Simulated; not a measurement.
# La4TaRh: one candidate of a structure search, part 3 of 3

Aim: relax a trial structure of La4TaRh and see where it ends.

DFT PBE, scalar-relativistic, plane waves, PAW.

### Step 5. Full relaxation

The end of the coarse run is made exact in the group found at a tolerance of 0.06 Å and reduced to its primitive cell.

The input, input.yaml:

```yaml
crystal:
  lattice:
    - [3.7033927679, -4.2440161198, 0.0]
    - [3.7033927679, 4.2440161198, 0.0]
    - [0.0, 0.0, 5.8296019553]
  atoms:
    - { symbol: La, position: [0.3239111137, 0.6760888863, 0.0] }
    - { symbol: La, position: [0.6760888863, 0.3239111137, 0.0] }
    - { symbol: La, position: [0.5, 0.0, 0.5] }
    - { symbol: La, position: [0.0, 0.5, 0.5] }
    - { symbol: Ta, position: [0.0, 0.0, 0.0] }
    - { symbol: Rh, position: [0.5, 0.5, 0.5] }
basis:
  ecutwfc: 420
kpoints:
  mp_grid: { grid: [8, 8, 6] }
hamiltonian:
  xc: pbe
scf:
  occupations: { method: gaussian, width: 0.1 }
output:
  forces: true
  stress: true
  eigenvalues: true
  write_density: true
  write_potential: true
  elf: true
  volumetric_format: npy
relax:
  adjacent_minimum: "off"
  f_tol: 0.01
  max_steps: 80
  cell: { stress_tol: 0.05 }
```

Run with:

```console
$ dft run input.yaml --threads 1 --pin off --max-ram 2560MiB --backend cpu --events-out ev --progress --plain --runs-dir out
```

Standard output:

```text
Warning: RAYON_NUM_THREADS=1 ignored (pool sized by the plan → 1); use --threads N
Engine: dft, x86_64-unknown-linux-gnu
Pseudopotentials: kind: paw
Pseudopotential: La, paw, valence charge 11, recommended cutoff 420 eV (normal), La.paw
Pseudopotential: Ta, paw, valence charge 13, recommended cutoff 420 eV (normal), Ta.paw
Pseudopotential: Rh, paw, valence charge 17, recommended cutoff 420 eV (normal), Rh.paw
Functional definition: PBE
  parameter kappa = 0.804
  parameter beta = 0.06672455060314922
  exchange = pbe_x(kappa = kappa, mu = beta*pi^2/3)
  correlation = pbe_c(beta = beta)
Crystal: 6 atoms, lattice volume = 183.251 Å³
Basis set: ecut = 420 eV, 3597 PW (Γ), exchange–correlation on 80×80×80 points (8 copies of the dense FFT grid, shifted against one another)
Bands: 45, of which v1, the nominal top of the filled ones, is band 37 counted from 1 (36 counted from 0)
Symmetry: 8 space group operations
Space group: Cmmm (ITA 65), of the structure as read, at distance tolerance 5.7e-5 Å
k-points: 84 of 384
Non-local potential: La, projectors of the file, l = 0: 3, l = 1: 2, l = 2: 2, l = 3: 3
Non-local potential: Ta, projectors of the file, l = 0: 3, l = 1: 2, l = 2: 2, l = 3: 1
Non-local potential: Rh, projectors of the file, l = 0: 3, l = 1: 2, l = 2: 2, l = 3: 1
PAW form: soft (Blöchl's): semilocal exchange-correlation on the pseudo side does not see the compensation charge
PAW one-centre angular grid: La, 590 points (default); XC on 64 Gauss nodes
PAW one-centre angular grid: Ta, 590 points (default); XC on 64 Gauss nodes
PAW one-centre angular grid: Rh, 590 points (default); XC on 64 Gauss nodes
Initial density: superposition of atomic densities (neutral atoms: chi_scale 0, normalization atom), corrected by the library's trained network
Initial wavefunctions: pseudopotential atomic-orbital guess
Functional: x = pbe(κ = 0.804, μ = 0.2195149727645171), c = pbe(β = 0.06672455060314922)
SCF iter   1: F=—  HF=-41333.565724 eV  |F-HF|=—  |Δ(HF+E_count)|=         —  Δρ=7.19e-3  dr2=1.87e-1  ethr=1.77e-3  ⟨swp⟩=6.6  Hψ=17925  notcnv=0
preconditioner: auto → Kerker (q_TF=auto, 2.346 Å⁻¹)  [metal: Δε(μ)=0.005 eV  Ē_g=9.634 eV  σ=0.100 eV  W_gap=0.03  n_scr=32 (ndim 8)  ℏωp=19.4 eV  f_vac=0.000  D(μ)=8.47/eV (n_scr^D=80)]
SCF iter   2: F=—  HF=-41333.544632 eV  |F-HF|=—  |Δ(HF+E_count)|=   2.11e-2  Δρ=3.38e-3  dr2=3.37e-2  ethr=2.53e-4  ⟨swp⟩=2.8  Hψ=5827  notcnv=0  defer=125
SCF iter   3: F=—  HF=-41333.540945 eV  |F-HF|=—  |Δ(HF+E_count)|=   3.69e-3  Δρ=1.11e-3  dr2=3.94e-3  ethr=4.55e-5  ⟨swp⟩=2.0  Hψ=4324  notcnv=0  defer=125
SCF iter   4: F=—  HF=-41333.540809 eV  |F-HF|=—  |Δ(HF+E_count)|=   1.36e-4  Δρ=4.64e-4  dr2=6.89e-4  ethr=5.33e-6  ⟨swp⟩=2.0  Hψ=6090  notcnv=0  defer=125
SCF iter   5: F=—  HF=-41333.540799 eV  |F-HF|=—  |Δ(HF+E_count)|=   9.27e-6  Δρ=1.55e-4  dr2=7.80e-5  ethr=9.31e-7  ⟨swp⟩=2.0  Hψ=5089  notcnv=0  defer=125
SCF iter   6: F=—  HF=-41333.540902 eV  |F-HF|=—  |Δ(HF+E_count)|=   1.03e-4  Δρ=5.69e-5  dr2=1.28e-5  ethr=1.05e-7  ⟨swp⟩=2.1  Hψ=4838  notcnv=0  defer=125
SCF iter   7: F=—  HF=-41333.540902 eV  |F-HF|=—  |Δ(HF+E_count)|=   2.16e-7  Δρ=1.68e-5  dr2=8.49e-7  ethr=1.73e-8  ⟨swp⟩=2.0  Hψ=5356  notcnv=0  defer=125
SCF iter   8: F=-41333.540902 eV  HF=-41333.540902 eV  |F-HF|=3.36e-8  |Δ(HF+E_count)|=   6.05e-8  Δρ=4.98e-6  dr2=8.31e-8  ethr=1.35e-10  ⟨swp⟩=19.6  Hψ=36167  notcnv=0
SCF 1 converged in 8 iterations: F = -41333.540902 eV  dr2 = 8.31e-8
relax step   1: F+E_penalty+E_count = -41333.54090213 eV  Δ(F+E_penalty+E_count) = +0.000e0 eV  max|allowed force component| = 1.484e-2 eV/Å  Δτ_max = 0.0000 Å  P = +0.142 GPa  Ω = 183.251 Å³  (8 SCF iters, dr2 threshold 1.00e-7 eV, accepted)
Crystal: 6 atoms, lattice volume = 183.206 Å³
Basis set: ecut = 420 eV, 3593 PW (Γ), exchange–correlation on 80×80×80 points (8 copies of the dense FFT grid, shifted against one another)
Initial density: handed on by an earlier stage of this run
Initial wavefunctions: those handed on with the density
iter 1 solved again at ethr=3.23e-5 eV; its pass at ethr=3.10e-3 eV (dr2=2.39e-2 eV) is discarded
SCF iter   1: F=—  HF=-41333.548083 eV  |F-HF|=—  |Δ(HF+E_count)|=         —  Δρ=1.95e-3  dr2=2.38e-2  ethr=3.23e-5  ⟨swp⟩=2.1  Hψ=22560  notcnv=0
preconditioner: auto → Kerker (q_TF=auto, 2.346 Å⁻¹)  [metal: Δε(μ)=0.003 eV  Ē_g=9.608 eV  σ=0.100 eV  W_gap=0.02  n_scr=32 (ndim 8)  ℏωp=19.4 eV  f_vac=0.000  D(μ)=8.92/eV (n_scr^D=82)]
SCF iter   2: F=—  HF=-41333.545825 eV  |F-HF|=—  |Δ(HF+E_count)|=   2.26e-3  Δρ=8.00e-4  dr2=3.39e-3  ethr=3.22e-5  ⟨swp⟩=1.2  Hψ=3815  notcnv=0
SCF iter   3: F=—  HF=-41333.545458 eV  |F-HF|=—  |Δ(HF+E_count)|=   3.66e-4  Δρ=2.26e-4  dr2=1.27e-4  ethr=4.58e-6  ⟨swp⟩=2.0  Hψ=4386  notcnv=0
SCF iter   4: F=—  HF=-41333.545537 eV  |F-HF|=—  |Δ(HF+E_count)|=   7.90e-5  Δρ=6.76e-5  dr2=1.71e-5  ethr=1.71e-7  ⟨swp⟩=2.0  Hψ=6891  notcnv=0
SCF iter   5: F=—  HF=-41333.545536 eV  |F-HF|=—  |Δ(HF+E_count)|=   1.19e-6  Δρ=2.82e-5  dr2=2.49e-6  ethr=2.30e-8  ⟨swp⟩=2.0  Hψ=4816  notcnv=0
SCF iter   6: F=—  HF=-41333.545536 eV  |F-HF|=—  |Δ(HF+E_count)|=   1.04e-7  Δρ=1.43e-5  dr2=6.76e-7  ethr=8.11e-10  ⟨swp⟩=16.6  Hψ=39055  notcnv=0
SCF iter   7: F=-41333.545536 eV  HF=-41333.545536 eV  |F-HF|=2.71e-8  |Δ(HF+E_count)|=   5.28e-8  Δρ=3.36e-6  dr2=5.58e-8  ethr=8.11e-10  ⟨swp⟩=10.7  Hψ=30384  notcnv=0
SCF 2 converged in 7 iterations: F = -41333.545536 eV  dr2 = 5.58e-8
relax step   2: F+E_penalty+E_count = -41333.54553597 eV  Δ(F+E_penalty+E_count) = -4.634e-3 eV  max|allowed force component| = 4.733e-2 eV/Å  Δτ_max = 0.0006 Å  P = -0.028 GPa  Ω = 183.206 Å³  energy of the carried Pulay correction = +4.260e-6 eV  (7 SCF iters, dr2 threshold 6.00e-7 eV, accepted)
Crystal: 6 atoms, lattice volume = 183.174 Å³
iter 1 solved again at ethr=2.90e-6 eV; its pass at ethr=3.10e-3 eV (dr2=2.14e-3 eV) is discarded
SCF iter   1: F=—  HF=-41333.546419 eV  |F-HF|=—  |Δ(HF+E_count)|=         —  Δρ=5.87e-4  dr2=2.10e-3  ethr=2.90e-6  ⟨swp⟩=2.5  Hψ=20026  notcnv=0
preconditioner: auto → Kerker (q_TF=auto, 2.346 Å⁻¹)  [metal: Δε(μ)=0.004 eV  Ē_g=9.607 eV  σ=0.100 eV  W_gap=0.02  n_scr=32 (ndim 8)  ℏωp=19.4 eV  f_vac=0.000  D(μ)=8.94/eV (n_scr^D=82)]
SCF iter   2: F=—  HF=-41333.546179 eV  |F-HF|=—  |Δ(HF+E_count)|=   2.40e-4  Δρ=2.85e-4  dr2=4.65e-4  ethr=2.83e-6  ⟨swp⟩=1.8  Hψ=3890  notcnv=0
SCF iter   3: F=—  HF=-41333.546088 eV  |F-HF|=—  |Δ(HF+E_count)|=   9.11e-5  Δρ=8.26e-5  dr2=3.04e-5  ethr=6.29e-7  ⟨swp⟩=2.0  Hψ=4784  notcnv=0
SCF iter   4: F=—  HF=-41333.546169 eV  |F-HF|=—  |Δ(HF+E_count)|=   8.15e-5  Δρ=4.06e-5  dr2=4.19e-6  ethr=4.11e-8  ⟨swp⟩=2.0  Hψ=6904  notcnv=0
SCF iter   5: F=—  HF=-41333.546169 eV  |F-HF|=—  |Δ(HF+E_count)|=   4.61e-7  Δρ=9.59e-6  dr2=2.14e-7  ethr=5.66e-9  ⟨swp⟩=2.0  Hψ=5627  notcnv=0
SCF iter   6: F=-41333.546169 eV  HF=-41333.546169 eV  |F-HF|=5.09e-9  |Δ(HF+E_count)|=   2.73e-8  Δρ=2.46e-6  dr2=1.90e-8  ethr=1.89e-10  ⟨swp⟩=13.6  Hψ=33735  notcnv=0
SCF 3 converged in 6 iterations: F = -41333.546169 eV  dr2 = 1.90e-8
relax step   3: F+E_penalty+E_count = -41333.54616859 eV  Δ(F+E_penalty+E_count) = -6.326e-4 eV  max|allowed force component| = 6.967e-3 eV/Å  Δτ_max = 0.0045 Å  P = +0.004 GPa  Ω = 183.174 Å³  energy of the carried Pulay correction = +7.356e-6 eV  (6 SCF iters, dr2 threshold 1.40e-7 eV, accepted)
Initial wavefunctions: pseudopotential atomic-orbital guess (no wavefunctions were taken with the density)
iter 1 solved again at ethr=4.28e-7 eV; its pass at ethr=3.10e-3 eV (dr2=3.17e-4 eV) is discarded
SCF iter   1: F=—  HF=-41333.546012 eV  |F-HF|=—  |Δ(HF+E_count)|=         —  Δρ=7.61e-5  dr2=3.02e-7  ethr=4.28e-7  ⟨swp⟩=4.4  Hψ=29725  notcnv=0
eigensolver tolerance schedule: the retry pair's looser diagonalisation over-reported the residual by 1050.68 of it (diagonalisation noise at 0.17 of the residual, at the tolerance the schedule requests for it); recorded, not acted on — ethr = c·dr2/N_el stays at c = 1.0e-1
preconditioner: auto → Kerker (q_TF=auto, 2.346 Å⁻¹)  [metal: Δε(μ)=0.003 eV  Ē_g=9.609 eV  σ=0.100 eV  W_gap=0.02  n_scr=32 (ndim 8)  ℏωp=19.4 eV  f_vac=0.000  D(μ)=8.95/eV (n_scr^D=82)]
SCF iter   2: F=—  HF=-41333.546150 eV  |F-HF|=—  |Δ(HF+E_count)|=   1.38e-4  Δρ=3.85e-5  dr2=7.42e-8  ethr=4.07e-10  ⟨swp⟩=3.0  Hψ=9168  notcnv=0
SCF iter   3: F=—  HF=-41333.546167 eV  |F-HF|=—  |Δ(HF+E_count)|=   1.67e-5  Δρ=2.94e-6  dr2=8.04e-9  ethr=1.00e-10  ⟨swp⟩=2.3  Hψ=5721  notcnv=0
SCF iter   4: F=—  HF=-41333.546167 eV  |F-HF|=—  |Δ(HF+E_count)|=   6.47e-8  Δρ=6.61e-7  dr2=1.47e-9  ethr=1.09e-11  ⟨swp⟩=2.0  Hψ=5246  notcnv=0
SCF iter   5: F=—  HF=-41333.546167 eV  |F-HF|=—  |Δ(HF+E_count)|=  2.91e-11  Δρ=3.29e-7  dr2=4.16e-10  ethr=1.98e-12  ⟨swp⟩=1.5  Hψ=4048  notcnv=0
SCF iter   6: F=-41333.546167 eV  HF=-41333.546167 eV  |F-HF|=1.46e-11  |Δ(HF+E_count)|=  1.38e-10  Δρ=1.25e-7  dr2=5.39e-11  ethr=1.00e-12  ⟨swp⟩=10.4  Hψ=25599  notcnv=0
SCF 4 converged in 6 iterations: F = -41333.546167 eV  dr2 = 5.39e-11
relax step   4: F+E_penalty+E_count = -41333.54616670 eV  Δ(F+E_penalty+E_count) = +1.882e-6 eV  max|allowed force component| = 7.014e-3 eV/Å  Δτ_max = 0.0000 Å  P = +0.005 GPa  Ω = 183.174 Å³  stress off target by 2.64e-2 GPa  SCF on the basis re-selected at this cell (its energy is not comparable with the rows above)  (6 SCF iters)
basis re-selected at this cell: Δ(F+E_penalty+E_count) = +1.882e-6 eV, ΔP = +0.000 GPa vs the last step (what re-selecting the basis moved, of the pressure what is left beyond the Pulay correction that the steps carried, after the strain that the cell walked since its last selection, with what the two solves' SCF thresholds leave and, on support functions, any second-order correction that the steps lacked; it is no measure of the basis error at this ecutwfc). This SCF's stress stands 2.64e-2 GPa from its target on what of the cell is left free (relax.cell.stress_tol is 5.00e-2 GPa) and its largest allowed force component is 7.01e-3 eV/Å (relax.f_tol is 1.00e-2 eV/Å): within both
SCF converged after 6 iterations
Free energy (F): -41333.546167 eV
Harris-Foulkes:  -41333.546167 eV  (|F-HF|=1.46e-11)
Internal energy: -41333.501425 eV  (E = F + TS)
E sigma→0 (E₀):  -41333.523796 eV
Entropy (-TS):   -0.044742 eV (-7.457 meV/atom)
Fermi energy:    12.175128 eV
--- Per-component energies (eV) ---
  E_band       = -565.994834
  E_kinetic    = 1717.233463
  E_local      = -5200.525213  (includes V_loc(G=0)·N_el)
  E_nonlocal   = 756.266935
  E_hartree    = 1936.622505
  E_xc         = -997.142460
  E_vxc        = -1072.390530  (∫ρ·V_xc dr)
  E_paw        = -33651.156572  (= ΣΔE_a)
  E_vpaw       = -639.825160  (= ΣTr[D̂ρ^β])
  E_aug_tail   = 0.001047  (compensation charges beyond the density's cutoff)
  E_ewald      = -5894.801130
  E_smearing   = -0.044742  (= −TS)
  E_closure    = 0.000000  (closes the sum)
  Σ components = -41333.546167   (vs F -41333.546167, Δ=0.00e0)
--- Forces (eV/Å), atoms counted from 1 ---
  atom   1  La    -0.00000000     0.00701441    -0.00000000
  atom   2  La     0.00000000    -0.00701441     0.00000000
  atom   3  La     0.00000000    -0.00000000    -0.00000000
  atom   4  La     0.00000000     0.00000000    -0.00000000
  atom   5  Ta    -0.00000000     0.00000000     0.00000000
  atom   6  Rh    -0.00000000     0.00000000    -0.00000000
  max |Σ_I F_I| component: 1.73e-18 eV/Å
--- Stress (GPa, compression-positive) ---
        0.002893      -0.000000      -0.000000
       -0.000000      -0.015612       0.000000
       -0.000000       0.000000       0.026359
  P = ⅓ Tr σ = 0.0045 GPa (0.045 kbar)
--- Band table (eV; the first three rows and the last of 84) ---
  k-point 0: bands = ["-65.9167", "-55.7915", "-34.0004", "-33.8785", "-33.7197", "-22.3965", "-22.3178", "-22.2089", "-20.4938", "-20.3490", "-20.0541", "-19.6632", "-4.9293", "-4.9122", "-4.7090", "-4.2514", "-4.1827", "-4.0758", "-3.8894", "-3.8493", "-3.6825", "-3.4297", "-3.2700", "-2.8589", "8.2112", "8.4131", "9.0809", "9.3941", "9.4397", "9.5437", "10.3911", "10.7767", "10.9351", "11.3845", "11.4475", "11.5658", "12.0824", "12.2824", "13.6059", "13.6173", "13.6356", "13.6711", "13.8051", "13.9262", "13.9737"]
  k-point 1: bands = ["-65.9167", "-55.7915", "-34.0004", "-33.8785", "-33.7198", "-22.3965", "-22.3178", "-22.2089", "-20.4840", "-20.3489", "-20.0649", "-19.6632", "-4.9644", "-4.7839", "-4.7831", "-4.3472", "-4.2389", "-4.0814", "-3.8743", "-3.6661", "-3.5739", "-3.4629", "-3.3935", "-2.8651", "8.3751", "8.5058", "9.0808", "9.3707", "9.4121", "9.4451", "10.2298", "10.8181", "11.0145", "11.3414", "11.4833", "11.5754", "12.2249", "12.3100", "13.0365", "13.2125", "13.4402", "13.6238", "13.8694", "13.8904", "13.9932"]
  k-point 2: bands = ["-65.9167", "-55.7915", "-34.0004", "-33.8785", "-33.7198", "-22.3966", "-22.3178", "-22.2088", "-20.4627", "-20.3487", "-20.0883", "-19.6631", "-4.9701", "-4.9047", "-4.5301", "-4.5210", "-4.2140", "-4.0830", "-3.8292", "-3.7098", "-3.5440", "-3.4452", "-3.3917", "-2.8780", "8.5535", "8.9084", "9.0351", "9.0794", "9.4420", "9.4440", "10.0055", "10.7858", "11.2977", "11.3804", "11.5960", "11.6340", "12.3024", "12.3373", "12.4657", "12.4992", "12.9067", "13.4707", "13.8321", "13.8903", "14.0016"]
  k-point 83: bands = ["-65.9167", "-55.7915", "-34.0013", "-33.8792", "-33.7198", "-22.3965", "-22.3181", "-22.2140", "-20.4241", "-20.3495", "-20.0539", "-19.7058", "-5.1494", "-4.9066", "-4.7281", "-4.3609", "-4.3168", "-4.1389", "-3.7774", "-3.7174", "-3.5737", "-3.5190", "-3.3055", "-2.8526", "9.5896", "9.6195", "9.6563", "9.9090", "10.0239", "10.4279", "10.4392", "10.4542", "10.8945", "11.2832", "11.3067", "11.5593", "11.5811", "12.4614", "12.5346", "12.6838", "13.1117", "13.3125", "13.7010", "13.7171", "13.7240"]
--- Relaxed structure (3 steps of the walk, 3 accepted, 1 SCFs on fresh bases) ---
  F+E_penalty+E_count = -41333.54616670 eV   max|allowed force component| = 7.014e-3 eV/Å   (the final SCF, on the basis selected at the relaxed cell)
  cell:  # Å, volume = 183.1736 Å³
    - [3.657922768905662, -4.266009860404834, 0.0]
    - [3.657922768905662, 4.266009860404834, 0.0]
    - [0.0, 0.0, 5.869167716094745]
  atoms:
    - { symbol: La, position: [0.3243634587857638, 0.675636541214236, 0.0] }
    - { symbol: La, position: [0.675636541214236, 0.3243634587857638, 0.0] }
    - { symbol: La, position: [0.49999999999999994, 0.0, 0.5] }
    - { symbol: La, position: [0.0, 0.49999999999999994, 0.5] }
    - { symbol: Ta, position: [2.9783894898109507e-35, 2.222057951466874e-35, 0.0] }
    - { symbol: Rh, position: [0.49999999999999994, 0.49999999999999994, 0.5] }
```

Run time: 1.8 min. Hardware: 1 thread of Intel Xeon 6975P-C (Granite Rapids), shared host; peak memory 0.91 GiB.

Relaxation path:

| step | E - E(step 1) (eV/cell) | largest force component (eV/Å) | pressure (GPa) | volume (Å³) |
| --- | --- | --- | --- | --- |
| 1 | 0.0000 | 0.0148 | 0.14 | 183.25 |
| 2 | -0.0046 | 0.0473 | -0.03 | 183.21 |
| 3 | -0.0053 | 0.0070 | 0.00 | 183.17 |
| 4 | -0.0053 | 0.0070 | 0.00 | 183.17 |

Step 1 is the start. Step 4 repeats the geometry before it on a plane-wave basis chosen anew for that cell, so its energy need not be comparable with the rows above.

Lengths and angles in the start's conventional setting:

|  | before | after | change |
| --- | --- | --- | --- |
| a (Å) | 7.407 | 7.316 | -1.2 % |
| b (Å) | 8.488 | 8.532 | +0.5 % |
| c (Å) | 5.830 | 5.869 | +0.7 % |
| volume (Å³/atom) | 30.54 | 30.53 | 0.0 % |
| shortest distance (Å) | 2.749 | 2.767 | +0.7 % |
| space group (0.01 Å) | Cmmm | Cmmm | same |

Forces and stress were held to the start's 8 operations: a distortion of lower symmetry was not tested.

The maps below are laid out on this run's own conventional cell (a, b, c = 7.316, 8.532, 5.869 Å).

Density in a lattice plane of the grid's cell (edges 8.53 and 5.87 Å, at 0.000 of the third edge), which holds La and Ta and Rh.

Ten even steps from ' ' (0.04 e/Å³) to '@' (14.44 e/Å³):
```
::::..        ......          ......        ..::
                                                
                                                
                                                
                        ..                      
                    ..==**==..                  
                    ::**@@**::                  
                    ..==**==..                  
                        ..                      
                                                
                                                
                                                
::::..        ......          ......        ..::
::::..      ..    ..          ..    ..      ..::
```
Columns run along the first of these edges and rows up along the second, over one cell in 24 and 14 even steps from the bottom left corner. Atoms in the plane (fractional): La at (0.68, 0.00), La at (0.32, 0.00), Ta at (0.00, 0.00), Rh at (0.50, 0.50).

ELF in the same plane.

Values, 8 rows by 12 columns:
```
0.65 0.36 0.31 0.75 0.81 0.63 0.13 0.63 0.81 0.75 0.31 0.36
0.20 0.46 0.44 0.17 0.23 0.25 0.31 0.25 0.23 0.17 0.44 0.46
0.44 0.47 0.31 0.20 0.37 0.28 0.57 0.28 0.37 0.20 0.31 0.47
0.33 0.25 0.12 0.12 0.31 0.55 0.79 0.55 0.31 0.12 0.12 0.25
0.44 0.47 0.31 0.20 0.37 0.28 0.57 0.28 0.37 0.20 0.31 0.47
0.20 0.46 0.44 0.17 0.23 0.25 0.31 0.25 0.23 0.17 0.44 0.46
0.65 0.36 0.31 0.75 0.81 0.63 0.13 0.63 0.81 0.75 0.31 0.36
0.00 0.63 0.33 0.71 0.00 0.83 0.20 0.83 0.00 0.71 0.33 0.63
```
Columns run along the first of these edges and rows up along the second, over one cell in 12 and 8 even steps from the bottom left corner. Atoms in the plane (fractional): La at (0.68, 0.00), La at (0.32, 0.00), Ta at (0.00, 0.00), Rh at (0.50, 0.50).

Both are smooth fields of the valence electrons: close to the nuclei they are not physical.

Maxima of ELF outside the ion cores: 0.59 between the atoms, 2.0 Å from Ta.

### Step 6. Changed: xc lda

The input, input.yaml:

```yaml
crystal:
  lattice:
    - [3.6579227689, -4.2660098604, 0.0]
    - [3.6579227689, 4.2660098604, 0.0]
    - [0.0, 0.0, 5.8691677161]
  atoms:
    - { symbol: La, position: [0.3243634588, 0.6756365412, 0.0] }
    - { symbol: La, position: [0.6756365412, 0.3243634588, 0.0] }
    - { symbol: La, position: [0.5, 0.0, 0.5] }
    - { symbol: La, position: [0.0, 0.5, 0.5] }
    - { symbol: Ta, position: [0.0, 0.0, 0.0] }
    - { symbol: Rh, position: [0.5, 0.5, 0.5] }
basis:
  ecutwfc: 420
kpoints:
  mp_grid: { grid: [8, 8, 6] }
hamiltonian:
  xc: lda
scf:
  occupations: { method: gaussian, width: 0.1 }
output:
  forces: true
  eigenvalues: true
  stress: true
```

Run with:

```console
$ dft run input.yaml --threads 1 --pin off --max-ram 2560MiB --backend cpu --events-out ev --progress --plain --runs-dir out
```

Standard output (excerpt; [...] marks lines left out):

```text
Warning: RAYON_NUM_THREADS=1 ignored (pool sized by the plan → 1); use --threads N
[...]
[... 4 set-up lines as earlier in the session ...]
Functional definition: SPW92
[...]
Crystal: 6 atoms, lattice volume = 183.174 Å³
[...]
  atom   3  La     0.00000000     0.00000000     0.00000000
  atom   4  La    -0.00000000     0.00000000     0.00000000
  atom   5  Ta     0.00000000     0.00000000     0.00000000
  atom   6  Rh     0.00000000     0.00000000     0.00000000
[...]
--- Stress (GPa, compression-positive) ---
       -4.255834      -0.000000       0.000000
       -0.000000      -5.811086      -0.000000
        0.000000      -0.000000      -4.077564
  P = ⅓ Tr σ = -4.7148 GPa (-47.148 kbar)
--- Band table (eV; the first three rows and the last of 84) ---
[...]
```

Wall time 25 s (1 thread of Intel Xeon 6975P-C (Granite Rapids), shared host); peak memory 0.85 GiB.

| run | ending | energy change | pressure (GPa) | gap (eV) | force (eV/Å) | cycles | time |
| --- | --- | --- | --- | --- | --- | --- | --- |
| step 5 | converged | - | 0.0 | 0.00 | 0.01 | - | 1.8 min |
| variant | converged | not comparable | -4.7 | 0.00 | 0.10 | 8 | 25 s |

After a change of functional the difference of the totals has no physical meaning; the pressure goes from 0.0 to -4.7 GPa and the largest force goes from 0.01 to 0.10 eV/Å. At this fixed cell a lower pressure means that this functional prefers a smaller volume than the reference.

### Step 7. What came out

This closing draws on all 3 parts. Changes of volume or cell count from the first structure of part 1.

| quantity | value |
| --- | --- |
| symmetry at the end (tolerance 0.05 Å) | space group Cmmm (No. 65) |
| conventional cell | a = 7.316 Å, b = 8.532 Å, c = 5.869 Å, α = 90.00°, β = 90.00°, γ = 90.00° |
| volume | 30.53 Å³/atom |
| energy over the elements | +0.33 eV/atom |
| gap on the mesh | none (metal) |

In words: The space group Cmmm (No. 65) is kept, and the volume per atom grows by 20.9 % from the first guess. The formation energy is positive, so the separate elements lie lower. No finished test with a distortion of lower symmetry is shown, so the end may be a saddle point. The runs treat La, Ta without spin-orbit coupling. Other magnetic orders were not searched.
